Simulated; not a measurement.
# Ca3H2C: what a guessed cell relaxes into, part 2 of 2

Where does this trial cell of Ca3H2C go when cell and atoms are let free?

DFT PBE, scalar-relativistic, plane waves, PAW.

## Step 4: Final relaxation

The end of the coarse run is the new start.

input.yaml reads:

```yaml
crystal:
  lattice:
    - [5.8346511999, -3.368636893, 0.0]
    - [-4.745e-07, 6.7372746078, 0.0]
    - [0.0, 0.0, 23.8]
  atoms:
    - { symbol: Ca, position: [-0.0013873706, 0.3333333333, 0.2941176471] }
    - { symbol: Ca, position: [0.6666666667, 0.665279296, 0.2941176471] }
    - { symbol: Ca, position: [0.334720704, 0.0013873706, 0.2941176471] }
    - { symbol: H, position: [0.0, 0.0, 0.2941176471] }
    - { symbol: H, position: [0.3333333333, 0.6666666667, 0.2941176471] }
    - { symbol: C, position: [0.6666666667, 0.3333333333, 0.2941176471] }
  periodic: [true, true, false]
basis:
  ecutwfc: 420
kpoints:
  mp_grid: { grid: [6, 6, 1] }
hamiltonian:
  xc: pbe
scf:
  occupations: { method: gaussian, width: 0.02 }
output:
  forces: true
  stress: true
  eigenvalues: true
  write_density: true
  write_potential: true
  elf: true
  volumetric_format: npy
relax:
  adjacent_minimum: "off"
  f_tol: 0.01
  max_steps: 80
  cell: { stress_2d_tol: 0.02 }
```

The run is started by

```bash
dft run input.yaml --threads 1 --pin off --max-ram 2048MiB --backend cpu --events-out ev --progress --plain --runs-dir out
```

What it wrote (excerpt; [...] marks lines left out):

```text
Warning: RAYON_NUM_THREADS=1 ignored (pool sized by the plan → 1); use --threads N
[...]
Pseudopotentials: kind: paw
Pseudopotential: Ca, paw, valence charge 10, recommended cutoff 420 eV (normal), Ca.paw
Pseudopotential: H, paw, valence charge 1, recommended cutoff 420 eV (normal), H.paw
Pseudopotential: C, paw, valence charge 4, recommended cutoff 420 eV (normal), C.paw
Functional definition: PBE
[...]
Crystal: 6 atoms, lattice volume = 935.570 Å³
Basis set: ecut = 420 eV, 18343 PW (Γ), exchange–correlation on 96×96×320 points (8 copies of the dense FFT grid, shifted against one another)
[...]
WARN: The input density's exchange-correlation potential varies sharply where the density is thin. Do not read a vacuum level from v_tot or v_xc, or from such a field of the output density. On a cell that repeats whose density bears no net charge and no dipole along the vacuum's axis use [...]
  cell:  # Å, volume = 940.7936 Å³
    - [5.85091829912358, -3.378028705591955, 0.0]
    - [-4.7580609243442407e-7, 6.756058235304236, 0.0]
    - [0.0, 0.0, 23.8]
  atoms:
    - { symbol: Ca, position: [-0.0020533655645850754, 0.3333333333333333, 0.2941176471] }
    - { symbol: Ca, position: [0.6666666666666665, 0.6646133011020816, 0.2941176471] }
    - { symbol: Ca, position: [0.3353866988979184, 0.0020533655645850746, 0.2941176471] }
    - { symbol: H, position: [-1.2348199467124548e-17, -6.757705088547067e-18, 0.2941176471] }
    - { symbol: H, position: [0.33333333333333326, 0.6666666666666665, 0.2941176471] }
    - { symbol: C, position: [0.6666666666666665, 0.3333333333333333, 0.2941176471] }
```

It took 83 s on 1 thread of Intel Xeon Platinum 8259CL at 2.50GHz (Skylake/Cascade Lake), shared host; peak memory 0.84 GiB.

Relaxation path:

| step | energy from step 1 (eV/cell) | largest force component (eV/Å) | area (Å²) |
| --- | --- | --- | --- |
| 1 | 0.0000 | 0.0024 | 39.310 |
| 2 | -0.0004 | 0.0015 | 39.464 |
| 3 | -0.0004 | 0.0006 | 39.529 |
| 4 | -0.0007 | 0.0006 | 39.529 |

Step 1 is the start. The plane-wave basis is chosen anew at step 4, where the geometry repeats and the energy can jump.

|  | before | after |
| --- | --- | --- |
| a (Å) | 6.737 | 6.756 |
| b (Å) | 6.737 | 6.756 |
| γ (°) | 120.0 | 120.0 |
| area (Å²/atom) | 6.55 | 6.59 |
| thickness between outermost nuclei (Å) | 0.00 | 0.00 |
| shortest distance (Å) | 2.236 | 2.238 |
| layer group | p-62m (No. 79) | p-62m (No. 79) |

Density in a lattice plane of the grid's cell (edges 6.76 and 6.76 Å, at 0.294 of the third edge), which holds Ca and H and C.

Ten even steps from ' ' (0.03 e/Å³) to '@' (6.83 e/Å³):
```
..        ::++%%##==..                        ..
          ..--==::..                            
                                                
                                  ......        
                              ::==++==::        
                ....        ::**%%%%++::        
              ..::..      ..++%%@@##--          
                          ::++##**--..          
                          ..::::..              
                                                
..::::..                        ......          
****++::                      ..::::....    ..--
@@%%++..                    ..::::::..    ..--##
@@**::                    ....::::::..    ::++%%
==::                      ..........      ::==++
                                          ......
                    ..                          
              ..--==--..                        
....        ..++##%%++::                        
::..      ..==%%@@%%==..                      ..
```
Columns run along the first of these edges and rows up along the second, over one cell in 24 and 20 even steps from the bottom left corner. Atoms in the plane (fractional): Ca at (1.00, 0.33), Ca at (0.67, 0.66), Ca at (0.34, 0.00), H at (1.00, 1.00), H at (0.33, 0.67), C at (0.67, 0.33).

ELF in the same plane.

Values, 12 rows by 12 columns:
```
1.00 0.39 0.44 0.85 0.84 0.41 0.04 0.10 0.06 0.06 0.38 0.99
0.55 0.07 0.25 0.42 0.17 0.42 0.53 0.07 0.28 0.43 0.13 0.38
0.11 0.06 0.07 0.42 0.96 0.99 0.38 0.44 0.84 0.84 0.41 0.04
0.30 0.10 0.54 0.99 1.00 0.96 0.11 0.83 0.76 0.85 0.20 0.18
0.17 0.04 0.40 0.98 0.99 0.42 0.40 0.87 0.81 0.34 0.36 0.69
0.15 0.41 0.12 0.37 0.53 0.04 0.14 0.29 0.20 0.71 0.83 0.37
0.86 0.85 0.43 0.06 0.11 0.18 0.37 0.70 0.76 0.79 0.68 0.32
0.74 0.85 0.27 0.06 0.31 0.69 0.83 0.79 0.07 0.74 0.26 0.82
0.84 0.43 0.07 0.10 0.18 0.36 0.71 0.76 0.77 0.68 0.31 0.86
0.16 0.40 0.51 0.04 0.19 0.30 0.20 0.71 0.83 0.37 0.16 0.42
1.00 0.99 0.40 0.41 0.86 0.82 0.28 0.36 0.69 0.19 0.04 0.39
0.99 1.00 0.16 0.84 0.74 0.87 0.15 0.18 0.30 0.11 0.55 1.00
```
Columns run along the first of these edges and rows up along the second, over one cell in 12 and 12 even steps from the bottom left corner. Atoms in the plane (fractional): Ca at (1.00, 0.33), Ca at (0.67, 0.66), Ca at (0.34, 0.00), H at (1.00, 1.00), H at (0.33, 0.67), C at (0.67, 0.33).

Both are smooth fields of the valence electrons: close to the nuclei they are not physical.

Maxima of ELF outside the ion cores: 1.00 at H; 0.87 beside C, off the lines to its neighbours, 0.9 Å from C.

## Step 5: Changing settings: ecutwfc 18.4 Ry

input.yaml reads:

```yaml
crystal:
  lattice:
    - [5.8509182991, -3.3780287056, 0.0]
    - [-4.758e-07, 6.7560582353, 0.0]
    - [0.0, 0.0, 23.8]
  atoms:
    - { symbol: Ca, position: [-0.0020533656, 0.3333333333, 0.2941176471] }
    - { symbol: Ca, position: [0.6666666667, 0.6646133011, 0.2941176471] }
    - { symbol: Ca, position: [0.3353866989, 0.0020533656, 0.2941176471] }
    - { symbol: H, position: [0.0, 0.0, 0.2941176471] }
    - { symbol: H, position: [0.3333333333, 0.6666666667, 0.2941176471] }
    - { symbol: C, position: [0.6666666667, 0.3333333333, 0.2941176471] }
  periodic: [true, true, false]
basis:
  ecutwfc: "18.4 Ry"
kpoints:
  mp_grid: { grid: [6, 6, 1] }
hamiltonian:
  xc: pbe
scf:
  occupations: { method: gaussian, width: 0.02 }
output:
  forces: true
  eigenvalues: true
  stress: true
```

The run is started by

```bash
dft run input.yaml --threads 1 --pin off --max-ram 2048MiB --backend cpu --events-out ev --progress --plain --runs-dir out
```

What it wrote (excerpt; [...] marks lines left out):

```text
Warning: basis.ecutwfc = 250.34475346308957 eV is below the records' recommended 420 eV, and the density's cutoff is lower with it unless basis.ecutrho_ratio is high enough to keep the records' density cutoff: compare with a run at a higher cutoff
Warning: RAYON_NUM_THREADS=1 ignored (pool sized by the plan → 1); use --threads N
[...]
[... 3 set-up lines as earlier in the session ...]
[...]
  atom   1  Ca     0.06918991    -0.03994681     0.00000000
  atom   2  Ca    -0.00000001     0.07989362     0.00000000
  atom   3  Ca    -0.06918990    -0.03994682     0.00000000
  atom   4  H     -0.00000000     0.00000000     0.00000000
  atom   5  H      0.00000000     0.00000000     0.00000000
  atom   6  C      0.00000000    -0.00000000     0.00000000
[...]
--- 2D stress c σ (N/m, compression-positive) ---
        0.208515      -0.000000       0.000000
       -0.000000       0.208515       0.000000
        0.000000       0.000000       0.000000
  P = ½ c Tr σ = 0.2085 N/m
--- Band table (eV; the first three rows and the last of 7) ---
[...]
  ° read free of the cell's end (the report's vacuum.weakly_bound_levels)
```

It took 12 s on 1 thread of Intel Xeon Platinum 8259CL at 2.50GHz (Skylake/Cascade Lake), shared host; peak memory 0.54 GiB.

| run | ending | energy change | gap (eV) | force (eV/Å) | cycles | time |
| --- | --- | --- | --- | --- | --- | --- |
| step 4 | converged | 0 | 0.91 | 0.00 | - | 83 s |
| variant | converged | +185.4 meV/atom | 0.90 | 0.08 | 9 | 12 s |

Changing the cutoff moves the energy by +185.4 meV/atom, and the largest force goes from 0.00 to 0.08 eV/Å. The lower cutoff gives the higher energy: the smaller basis describes the state less well. The log warns that the cutoff is under what these potentials recommend, so the shift is basis error. The variant is not converged in its settings.

## Step 6: Outcome

What follows sums up all 2 parts. Changes of volume or cell count from the first structure of part 1.

```
                                                              quantity                                 value
                                symmetry at the end (tolerance 0.02 Å)            layer group p-62m (No. 79)
                                                          relaxed cell  a = 6.756 Å, b = 6.756 Å, γ = 120.0°
                                                                  area                          6.59 Å²/atom
                                    thickness between outermost nuclei                                0.00 Å
energy over the elements (uncorrected; H, N, O, F and Cl as molecules)                         +0.40 eV/atom
                                                       gap on the mesh                               0.91 eV
```

What this shows: The layer group p-62m (No. 79) is kept, and the area per atom grows by 25.4 % from the first guess. With a positive formation energy it can't be a ground state. No finished test with a distortion of lower symmetry is shown, so the end may be a saddle point.
